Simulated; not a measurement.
**Al2O3: symmetry broken, then relaxed**

The task, for Al2O3: break the symmetry and see whether a relaxation comes back and disturb the structure and relax it again.

Method: DFT r2SCAN, scalar-relativistic, plane waves, PAW.

1 further run of the same task is left out (set aside as unsound or not needed).

### 1 The structure to begin with

Symmetry: R-3, No. 148, trigonal system. The conventional cell has a = 4.802 Å, b = 4.802 Å, c = 13.405 Å, α = 90.00°, β = 90.00°, γ = 120.00°. Around Al (site symmetry -3) lie 6 O at 1.91 Å. Al (site symmetry -3) is surrounded by 6 O at 1.92 Å. Al (site symmetry 3) has 6 O at 1.83 to 2.00 Å in its first shell of neighbours. O (site symmetry 1) is surrounded by 4 Al at 1.83 to 2.00 Å.

Structure file:

```
Al O
1.0
     2.40092    1.38617    4.46845
    -2.40092    1.38617    4.46845
     0.00000   -2.77235    4.46845
Al O
4 6
Cartesian
  0.0000 0.0000 0.0000
  0.0000 0.0000 6.7027
  0.0000 0.0000 9.2933
  0.0000 0.0000 4.1120
  0.6930 -1.2992 5.4717
  1.4716 -0.0495 7.9336
  -0.7786 -1.2497 7.9336
  0.7786 1.2497 5.4717
  -1.4716 0.0495 5.4717
  -0.6930 1.2992 7.9336
```

It goes back to an entry of the Materials Project, which need not be the stable form.

This cell was relaxed beforehand with the same method: volume 8.92 Å³/atom, gap on the mesh 6.90 eV.

### 2 Zero of the scan

Input file input.yaml:

```yaml
crystal:
  lattice:
    - [2.4009231743, 1.386173641, 4.4684474776]
    - [-2.4009231743, 1.386173641, 4.4684474776]
    - [0.0, -2.772347282, 4.4684474776]
  atoms:
    - { symbol: Al, position: [0.0, 0.0, 0.0] }
    - { symbol: Al, position: [0.5, 0.5, 0.5] }
    - { symbol: Al, position: [0.6932529989, 0.6932529989, 0.6932529989] }
    - { symbol: Al, position: [0.3067470011, 0.3067470011, 0.3067470011] }
    - { symbol: O, position: [0.3962785801, 0.1076569675, 0.7205899658] }
    - { symbol: O, position: [0.8923430325, 0.2794100342, 0.6037214199] }
    - { symbol: O, position: [0.2794100342, 0.6037214199, 0.8923430325] }
    - { symbol: O, position: [0.7205899658, 0.3962785801, 0.1076569675] }
    - { symbol: O, position: [0.1076569675, 0.7205899658, 0.3962785801] }
    - { symbol: O, position: [0.6037214199, 0.8923430325, 0.2794100342] }
basis:
  ecutwfc: 500
kpoints:
  mp_grid: { grid: [6, 6, 6] }
hamiltonian:
  xc: r2scan
scf:
  occupations: { method: gaussian, width: 0.05 }
output:
  forces: true
  stress: true
  eigenvalues: true
  write_density: true
  write_potential: true
  elf: true
  volumetric_format: npy
```

On the command line:

```sh
$ dft run input.yaml --threads 2 --pin off --max-ram 5120MiB --backend cpu --events-out ev --progress --plain --runs-dir out
```

Output:

```text
Warning: RAYON_NUM_THREADS=2 ignored (pool sized by the plan → 2); use --threads N
Engine: dft, x86_64-unknown-linux-gnu
Pseudopotentials: kind: paw
Pseudopotential: Al, paw, valence charge 3, recommended cutoff 500 eV (meta_gga), Al.paw
Pseudopotential: O, paw, valence charge 6, recommended cutoff 500 eV (meta_gga), O.paw
Functional definition: r2SCAN
  parameter k0 = 0.174
  parameter k1 = 0.065
  parameter a1 = 4.9479
  exchange = r2scan_x(k0 = k0, k1 = k1, a1 = a1)
  correlation = r2scan_c
Crystal: 10 atoms, lattice volume = 89.229 Å³
Basis set: ecut = 500 eV, 2237 PW (Γ), exchange–correlation on 160×160×160 points (64 copies of the dense FFT grid, shifted against one another)
Bands: 34, of which v1, the nominal top of the filled ones, is band 24 counted from 1 (23 counted from 0)
Symmetry: 6 space group operations
Space group: R-3 (ITA 148), of the structure as read, at distance tolerance 4.5e-5 Å
k-points: 40 of 216
Non-local potential: Al, projectors of the file, l = 0: 2, l = 1: 2, l = 2: 1
Non-local potential: O, projectors of the file, l = 0: 2, l = 1: 2, l = 2: 1
PAW form: soft (Blöchl's): semilocal exchange-correlation on the pseudo side does not see the compensation charge
PAW frozen core: Al, regenerated for the run's functional (the file was generated under x = pbe(κ = 0.804, μ = 0.2195149727645171), c = pbe(β = 0.06672455060314922))
PAW frozen core: O, regenerated for the run's functional (the file was generated under x = pbe(κ = 0.804, μ = 0.2195149727645171), c = pbe(β = 0.06672455060314922))
PAW one-centre angular grid: Al, 302 points (default); XC on 160 Gauss nodes
PAW one-centre angular grid: O, 302 points (default); XC on 160 Gauss nodes
Initial density: superposition of atomic densities (neutral atoms: chi_scale 0, normalization atom), corrected by the library's trained network
Initial wavefunctions: pseudopotential atomic-orbital guess
Functional: x = r2scan, c = r2scan; τ floored in thin density (d = 2e-4 eV/Å³)
SCF iter   1: F=—  HF=-5589.299849 eV  |F-HF|=—  |Δ(HF+E_count)|=         —  Δρ=8.10e-3  dr2=5.70e-2  dr2_τ=6.34e-1  ethr=1.77e-3  ⟨swp⟩=8.3  Hψ=8011  notcnv=0  defer=22
preconditioner: auto → Resta (q_TF=auto, 2.460 Å⁻¹)  ε∞=3.1  [insulator: Δε(μ)=6.836 eV  Ē_g=18.750 eV  σ=0.050 eV  W_gap=1.00  n_scr=20 (ndim 8)  ℏωp=27.2 eV  f_vac=0.004  D(μ)=0.00/eV (n_scr^D=0)  ε∞_Penn≈3.1]
SCF iter   2: F=—  HF=-5589.843250 eV  |F-HF|=—  |Δ(HF+E_count)|=   5.43e-1  Δρ=5.85e-3  dr2=2.46e-2  dr2_τ=1.02e-3  ethr=1.19e-4  ⟨swp⟩=3.0  Hψ=3121  notcnv=0  defer=157
SCF iter   3: F=—  HF=-5589.840203 eV  |F-HF|=—  |Δ(HF+E_count)|=   3.05e-3  Δρ=2.26e-3  dr2=3.69e-3  dr2_τ=2.38e-4  ethr=5.12e-5  ⟨swp⟩=2.3  Hψ=2213  notcnv=0  defer=157
SCF iter   4: F=—  HF=-5589.839729 eV  |F-HF|=—  |Δ(HF+E_count)|=   4.74e-4  Δρ=6.48e-4  dr2=3.79e-4  dr2_τ=4.89e-5  ethr=7.69e-6  ⟨swp⟩=2.0  Hψ=2197  notcnv=0  defer=157
SCF iter   5: F=—  HF=-5589.839660 eV  |F-HF|=—  |Δ(HF+E_count)|=   6.94e-5  Δρ=2.32e-4  dr2=5.13e-5  dr2_τ=9.46e-7  ethr=7.90e-7  ⟨swp⟩=2.4  Hψ=2176  notcnv=0  defer=157
SCF iter   6: F=—  HF=-5589.839652 eV  |F-HF|=—  |Δ(HF+E_count)|=   7.98e-6  Δρ=5.95e-5  dr2=3.42e-6  dr2_τ=5.82e-8  ethr=1.07e-7  ⟨swp⟩=2.4  Hψ=2151  notcnv=0  defer=157
SCF iter   7: F=-5589.839651 eV  HF=-5589.839651 eV  |F-HF|=3.68e-8  |Δ(HF+E_count)|=   8.08e-7  Δρ=8.15e-6  dr2=6.45e-8  dr2_τ=1.62e-9  ethr=2.08e-10  ⟨swp⟩=15.9  Hψ=11313  notcnv=0
SCF 1 converged in 7 iterations: F = -5589.839651 eV  dr2 = 6.45e-8
SCF converged after 7 iterations
Free energy (F): -5589.839651 eV
Harris-Foulkes:  -5589.839651 eV  (|F-HF|=3.68e-8)
Internal energy: -5589.839651 eV  (E = F + TS)
E sigma→0 (E₀):  -5589.839651 eV
Fermi energy:    9.972647 eV
--- Per-component energies (eV) ---
  E_band       = -0.881433
  E_kinetic    = 1192.025354
  E_local      = -2153.878436  (includes V_loc(G=0)·N_el)
  E_nonlocal   = 318.340030
  E_hartree    = 807.257950
  E_xc         = -601.131510
  E_vxc        = -778.970768  (∫ρ·V_xc dr)
  E_paw        = -2856.354813  (= ΣΔE_a)
  E_vpaw       = -240.441317  (= ΣTr[D̂ρ^β])
  E_aug_tail   = 0.006301  (compensation charges beyond the density's cutoff)
  E_vtau       = 47.529547  (kinetic-family band-sum trace: ∫τ·v_τ [+ j·A + Jᵃ·Aᵃ] dr)
  E_ewald      = -2295.672450
  E_core_change = -0.432078  (= ΣΔE_core)
  E_smearing   = -0.000000  (= −TS)
  E_closure    = 0.000000  (closes the sum)
  Σ components = -5589.839651   (vs F -5589.839651, Δ=0.00e0)
--- Forces (eV/Å), atoms counted from 1 ---
  atom   1  Al    -0.00000000     0.00000000     0.00000000
  atom   2  Al    -0.00000000     0.00000000     0.00000000
  atom   3  Al    -0.00000000     0.00000000    -0.00015790
  atom   4  Al     0.00000000    -0.00000000     0.00015790
  atom   5  O     -0.00173759     0.00093512     0.00144841
  atom   6  O     -0.00167863    -0.00103724    -0.00144841
  atom   7  O     -0.00005896     0.00197236    -0.00144841
  atom   8  O      0.00005896    -0.00197236     0.00144841
  atom   9  O      0.00167863     0.00103724     0.00144841
  atom  10  O      0.00173759    -0.00093512    -0.00144841
  max |Σ_I F_I| component: 1.08e-18 eV/Å
--- Stress (GPa, compression-positive) ---
        0.004855       0.000014      -0.000000
       -0.000014       0.004855       0.000000
       -0.000000      -0.000000       0.006538
  P = ⅓ Tr σ = 0.0054 GPa (0.054 kbar)
--- Band table (eV; the first three rows and the last of 40) ---
  k-point 0: bands = ["-13.6097", "-11.2858", "-10.9564", "-10.9564", "-10.9441", "-10.9441", "-0.0964", "1.0179", "1.4155", "1.4155", "1.7116", "2.0217", "2.0217", "3.4593", "3.7209", "5.1042", "5.1042", "5.5209", "5.5209", "5.7271", "5.7271", "6.4879", "6.5074", "6.5074", "13.4229", "16.5061", "18.4969", "19.1854", "19.3013", "19.3013", "20.0799", "20.3440", "20.3440", "20.9121"]
  k-point 1: bands = ["-13.4743", "-11.3565", "-11.1580", "-11.1169", "-10.8617", "-10.8189", "-0.0167", "0.8265", "1.2133", "1.3608", "1.8650", "2.3710", "2.4673", "3.7949", "4.1442", "4.7176", "4.9021", "5.3424", "5.4585", "5.5546", "5.6102", "6.1905", "6.4591", "6.5101", "14.0274", "16.9184", "17.9293", "18.6674", "19.0260", "19.3860", "19.9107", "20.2491", "20.6702", "21.0693"]
  k-point 2: bands = ["-13.0950", "-11.8360", "-11.2549", "-11.1366", "-10.8591", "-10.7839", "0.1557", "0.4925", "1.4052", "1.5691", "1.9182", "2.8978", "3.3666", "4.0059", "4.1351", "4.2608", "4.7951", "4.8396", "5.2011", "5.4458", "5.6412", "5.8896", "6.3405", "6.4004", "15.3208", "17.1947", "17.4266", "17.8765", "18.6623", "19.2484", "19.5912", "19.8952", "20.3739", "20.7871"]
  k-point 39: bands = ["-13.2136", "-11.9021", "-11.0352", "-11.0352", "-10.8804", "-10.8804", "0.4978", "1.2187", "1.9796", "1.9796", "2.1312", "2.1312", "2.6556", "3.4658", "3.5486", "4.5101", "4.5732", "4.5732", "5.1069", "5.1069", "5.6934", "5.6934", "6.4572", "6.4572", "15.7511", "15.7540", "18.1904", "18.9613", "20.0635", "20.0635", "20.1009", "20.3459", "20.4495", "20.4495"]
```

Wall time 10 s (2 threads of Intel Xeon Platinum 8259CL at 2.50GHz (Skylake/Cascade Lake), shared host); peak memory 0.72 GiB.

Axes a, b and c in the maps are those of this run's conventional cell (a, b, c = 4.802, 4.802, 13.405 Å).

Density in a lattice plane of the grid's cell (edges 4.80 and 13.41 Å, at 0.000 of the third edge), which holds Al and O.

Ten even steps from '0' (0.02 e/Å³) to '9' (7.16 e/Å³):
```
00000630
00000630
00000000
00010000
00391000
00130000
00000010
00000680
00000220
00000000
00220000
00860000
00100000
00000310
00001930
00000100
00000000
00360000
00360000
00000000
```
Columns run along the first of these edges and rows up along the second, over one cell in 8 and 20 even steps from the bottom left corner. Atoms in the plane (fractional): Al at (0.00, 0.00), Al at (0.00, 0.50), Al at (0.00, 0.31), Al at (0.00, 0.69), O at (0.69, 0.59), O at (0.37, 0.74), O at (0.63, 0.26), O at (0.31, 0.41).

ELF in the same plane.

Ten even steps from ' ' (0.01) to '@' (0.85):
```
        %%%%@@%%
        %%%%@@**
        ..**++  
  ::##@@++      
  %%@@==@@      
  ::@@@@##      
      ::..##%%**
....    ####**%%
  ..    ++@@@@%%
    ::..  ..::  
  %%@@@@++    ..
..%%**####    ..
  **%%##..::    
        ##@@@@::
        @@==@@%%
        ++@@##::
    ++**..      
  **@@%%%%      
  %%@@%%%%      
    ====..====  
```
Columns run along the first of these edges and rows up along the second, over one cell in 8 and 20 even steps from the bottom left corner. Atoms in the plane (fractional): Al at (0.00, 0.00), Al at (0.00, 0.50), Al at (0.00, 0.31), Al at (0.00, 0.69), O at (0.69, 0.59), O at (0.37, 0.74), O at (0.63, 0.26), O at (0.31, 0.41).

Both are smooth fields of the valence electrons: close to the nuclei they are not physical.

The highest ELF values outside the cores: 0.86 on the O–Al line, 0.7 Å from O; 0.84 in the shell around O, 0.7 Å from O.

Reference values: F = -5589.8397 eV; pressure 0.01 GPa; largest force 0.002 eV/Å; gap on the mesh 6.90 eV.

### 3 The disturbance

Atom 4 moved 0.45 Å. Displacements in the unstrained cell, with the mean shift removed:

```
atom  ux (Å)  uy (Å)  uz (Å)
 Al1  -0.015  -0.041  -0.010
 Al2  -0.015  -0.041  -0.010
 Al3  -0.015  -0.041  -0.010
 Al4   0.138   0.370   0.088
  O5  -0.015  -0.041  -0.010
  O6  -0.015  -0.041  -0.010
  O7  -0.015  -0.041  -0.010
  O8  -0.015  -0.041  -0.010
  O9  -0.015  -0.041  -0.010
 O10  -0.015  -0.041  -0.010
```

### 4 The disturbed cell, one point

Input file input.yaml:

```yaml
crystal:
  lattice:
    - [2.4009231743, 1.386173641, 4.4684474776]
    - [-2.4009231743, 1.386173641, 4.4684474776]
    - [0.0, -2.772347282, 4.4684474776]
  atoms:
    - { symbol: Al, position: [-0.0088715932, -0.002487067, 0.009167297] }
    - { symbol: Al, position: [0.4911284068, 0.497512933, 0.509167297] }
    - { symbol: Al, position: [0.6843814057, 0.6907659319, 0.7024202959] }
    - { symbol: Al, position: [0.3865913398, 0.3291306045, 0.2242413284] }
    - { symbol: O, position: [0.3874069869, 0.1051699005, 0.7297572628] }
    - { symbol: O, position: [0.8834714393, 0.2769229672, 0.6128887169] }
    - { symbol: O, position: [0.270538441, 0.6012343529, 0.9015103295] }
    - { symbol: O, position: [0.7117183726, 0.3937915131, 0.1168242645] }
    - { symbol: O, position: [0.0987853743, 0.7181028988, 0.4054458771] }
    - { symbol: O, position: [0.5948498267, 0.8898559655, 0.2885773312] }
basis:
  ecutwfc: 500
kpoints:
  mp_grid: { grid: [6, 6, 6] }
hamiltonian:
  xc: r2scan
scf:
  occupations: { method: gaussian, width: 0.05 }
output:
  forces: true
  stress: true
  eigenvalues: true
```

On the command line:

```sh
$ dft run input.yaml --threads 2 --pin off --max-ram 5120MiB --backend cpu --events-out ev --progress --plain --runs-dir out
```

Output (excerpt; [...] marks lines left out):

```text
Warning: RAYON_NUM_THREADS=2 ignored (pool sized by the plan → 2); use --threads N
[...]
[... 4 set-up lines as earlier in the session ...]
[...]
Crystal: 10 atoms, lattice volume = 89.229 Å³
Basis set: ecut = 500 eV, 2237 PW (Γ), exchange–correlation on 160×160×160 points (64 copies of the dense FFT grid, shifted against one another)
Bands: 34, of which v1, the nominal top of the filled ones, is band 24 counted from 1 (23 counted from 0)
Symmetry: 1 space group operations
Space group: P1 (ITA 1), of the structure as read, at distance tolerance 4.5e-5 Å
k-points: 112 of 216 (time reversal used)
[...]
SCF converged after 8 iterations
Free energy (F): -5587.670914 eV
[...]
E sigma→0 (E₀):  -5587.670914 eV
Fermi energy:    10.144562 eV
[...]
--- Forces (eV/Å), atoms counted from 1 ---
  atom   1  Al     1.45813474     1.56409885    -0.30245196
  atom   2  Al     0.13582442    -0.51534298     0.58949320
  atom   3  Al     0.19291214     2.58212902    -0.07987754
  atom   4  Al    -1.79397353    -9.59290249    -2.86805741
  atom   5  O      0.43813214     0.04344054     0.36156096
  atom   6  O     -0.58469820    -0.26110844     0.36643115
  atom   7  O     -1.61791889     2.51107346    -1.28233412
  atom   8  O      1.33715228     2.28388608     2.73389149
[...]
--- Stress (GPa, compression-positive) ---
        6.982305      -0.852740       5.212051
       -0.852681      10.499260       1.322535
        5.212021       1.322528       9.568551
  P = ⅓ Tr σ = 9.0167 GPa (90.167 kbar)
--- Band table (eV; the first three rows and the last of 112) ---
[...]
```

Run time: 40 s. Hardware: 2 threads of Intel Xeon Platinum 8259CL at 2.50GHz (Skylake/Cascade Lake), shared host; peak memory 0.78 GiB.

### 5 Relaxing from there

Changes to input.yaml since step 4:

```diff
@@ -28 +28,5 @@
   eigenvalues: true
+relax:
+  adjacent_minimum: "off"
+  f_tol: 0.01
+  max_steps: 80
```

On the command line:

```sh
$ dft run input.yaml --threads 2 --pin off --max-ram 5120MiB --backend cpu --events-out ev --progress --plain --runs-dir out
```

Output (excerpt; [...] marks lines left out):

```text
Warning: output.stress: scf.convergence.dr2_threshold = 1e-7 eV (the SCF's general default) is looser than the 1e-9 eV advised for a printed stress (1e-10 eV for each atom of the cell: 10). What an SCF threshold leaves in a stress goes as its square root, and in the free energy as the [...]
Warning: RAYON_NUM_THREADS=2 ignored (pool sized by the plan → 2); use --threads N
[...]
[... 4 set-up lines as earlier in the session ...]
[...]
Crystal: 10 atoms, lattice volume = 89.229 Å³
Basis set: ecut = 500 eV, 2237 PW (Γ), exchange–correlation on 160×160×160 points (64 copies of the dense FFT grid, shifted against one another)
Bands: 34, of which v1, the nominal top of the filled ones, is band 24 counted from 1 (23 counted from 0)
[... 2 set-up lines as earlier in the session ...]
[...]
        0.000321       0.000264       0.027666
  P = ⅓ Tr σ = 0.0151 GPa (0.151 kbar)
--- Band table (eV; the first three rows and the last of 112) ---
[...]
--- Relaxed structure (7 steps of the walk, 7 accepted, 0 SCFs on fresh bases) ---
  F+E_penalty+E_count = -5589.83964702 eV   max|allowed force component| = 4.313e-3 eV/Å
  atoms:
    - { symbol: Al, position: [-4.838232366058834e-7, 5.514752524148799e-6, -8.501246376005392e-8] }
    - { symbol: Al, position: [0.4999944400048174, 0.49999085456378956, 0.5000214102669498] }
    - { symbol: Al, position: [0.6932293797260074, 0.6932240971810485, 0.6932271797017266] }
    - { symbol: Al, position: [0.3067825660114736, 0.3067683688196164, 0.3067686294512203] }
    - { symbol: O, position: [0.3962558110924099, 0.107707325481531, 0.7205218446933019] }
    - { symbol: O, position: [0.8922962568641087, 0.27943345149090837, 0.6037724774005321] }
    - { symbol: O, position: [0.2794323240381297, 0.6037764234865994, 0.8922959710230141] }
    - { symbol: O, position: [0.7205287359705403, 0.39626212933901306, 0.10771461345953942] }
    - { symbol: O, position: [0.10770429845360813, 0.72054078474845, 0.3962592583237439] }
    - { symbol: O, position: [0.6037766715621407, 0.8922910505365186, 0.27941870099243493] }
```

Run time: 3.9 min. Hardware: 2 threads of Intel Xeon Platinum 8259CL at 2.50GHz (Skylake/Cascade Lake), shared host; peak memory 0.84 GiB.

Step by step:

| step | E - E(step 1) (eV/cell) | largest force component (eV/Å) |
| --- | --- | --- |
| 1 | 0.0000 | 9.5929 |
| 2 | -1.0330 | 6.5507 |
| 3 | -2.0017 | 2.3070 |
| 4 | -2.1685 | 0.0487 |
| 5 | -2.1685 | 0.0490 |
| 6 | -2.1687 | 0.0043 |
| 7 | -2.1687 | 0.0043 |

Step 1 is the start.

### 6 The disturbance

All atoms moved at random, sigma 0.02 Å a component, cell strained at random, sigma 0.01. Displacements in the unstrained cell, with the mean shift removed:

```
atom  ux (Å)  uy (Å)  uz (Å)
 Al1   0.010   0.003  -0.031
 Al2  -0.003  -0.009  -0.012
 Al3   0.026  -0.001   0.018
 Al4  -0.019   0.016   0.004
  O5  -0.027  -0.011  -0.019
  O6   0.003   0.010   0.016
  O7   0.008  -0.015   0.003
  O8   0.002   0.002  -0.017
  O9  -0.018  -0.020   0.045
 O10   0.017   0.024  -0.008
```

Strain (xx, yy, zz, yz, xz, xy; engineering shear): (-0.0047, 0.0157, 0.0096, -0.0209, -0.0032, -0.0028).

### 7 The disturbed cell, one point

Input file input.yaml:

```yaml
crystal:
  lattice:
    - [2.3804976964, 1.3579202094, 4.4929191259]
    - [-2.3985843057, 1.3645728264, 4.5005734348]
    - [-0.0032819693, -2.8626883942, 4.5402368017]
  atoms:
    - { symbol: Al, position: [0.0002220514, -0.0039703594, -0.0031159034] }
    - { symbol: Al, position: [0.4973803628, 0.4986269945, 0.5012203086] }
    - { symbol: Al, position: [0.6998914471, 0.6890109913, 0.694825108] }
    - { symbol: Al, position: [0.3051350628, 0.3129114653, 0.3031003533] }
    - { symbol: O, position: [0.3879535689, 0.1105649514, 0.721799815] }
    - { symbol: O, position: [0.895473918, 0.2812032564, 0.602398198] }
    - { symbol: O, position: [0.2795712027, 0.6005345672, 0.8961032155] }
    - { symbol: O, position: [0.7200349651, 0.3947039612, 0.1060114846] }
    - { symbol: O, position: [0.1048269601, 0.7253736273, 0.4044982136] }
    - { symbol: O, position: [0.6095104611, 0.8910405447, 0.2731592069] }
basis:
  ecutwfc: 500
kpoints:
  mp_grid: { grid: [6, 6, 6] }
hamiltonian:
  xc: r2scan
scf:
  occupations: { method: gaussian, width: 0.05 }
output:
  forces: true
  stress: true
  eigenvalues: true
```

On the command line:

```sh
$ dft run input.yaml --threads 2 --pin off --max-ram 5120MiB --backend cpu --events-out ev --progress --plain --runs-dir out
```

Output (excerpt; [...] marks lines left out):

```text
Warning: RAYON_NUM_THREADS=2 ignored (pool sized by the plan → 2); use --threads N
[...]
[... 4 set-up lines as earlier in the session ...]
[...]
Crystal: 10 atoms, lattice volume = 91.056 Å³
Basis set: ecut = 500 eV, 2305 PW (Γ), exchange–correlation on 160×160×160 points (64 copies of the dense FFT grid, shifted against one another)
Bands: 34, of which v1, the nominal top of the filled ones, is band 24 counted from 1 (23 counted from 0)
[... 2 set-up lines as earlier in the session ...]
k-points: 112 of 216 (time reversal used)
[...]
SCF converged after 8 iterations
Free energy (F): -5589.700557 eV
[...]
E sigma→0 (E₀):  -5589.700557 eV
Fermi energy:    9.647857 eV
[...]
--- Forces (eV/Å), atoms counted from 1 ---
  atom   1  Al    -0.24237126    -0.04497623     0.25881073
  atom   2  Al     0.08015630     0.12892222     0.37297254
  atom   3  Al    -0.54668793    -0.11302660    -0.21463489
  atom   4  Al     0.69315531    -0.20256052    -0.00693014
  atom   5  O      0.70390696     0.37123089     0.02442536
  atom   6  O     -0.28843034    -0.13483338    -0.26110151
  atom   7  O     -0.11881480     0.21120764     0.07752296
  atom   8  O     -0.12663306    -0.18832254     0.07657698
[...]
--- Stress (GPa, compression-positive) ---
       -0.782519      -0.328119       2.116396
       -0.328083      -7.291242       2.876749
        2.116344       2.876762      -4.806869
  P = ⅓ Tr σ = -4.2935 GPa (-42.935 kbar)
--- Band table (eV; the first three rows and the last of 112) ---
[...]
```

It took 36 s on 2 threads of Intel Xeon Platinum 8259CL at 2.50GHz (Skylake/Cascade Lake), shared host; peak memory 0.78 GiB.

(Part 1 of 2 ends here.)
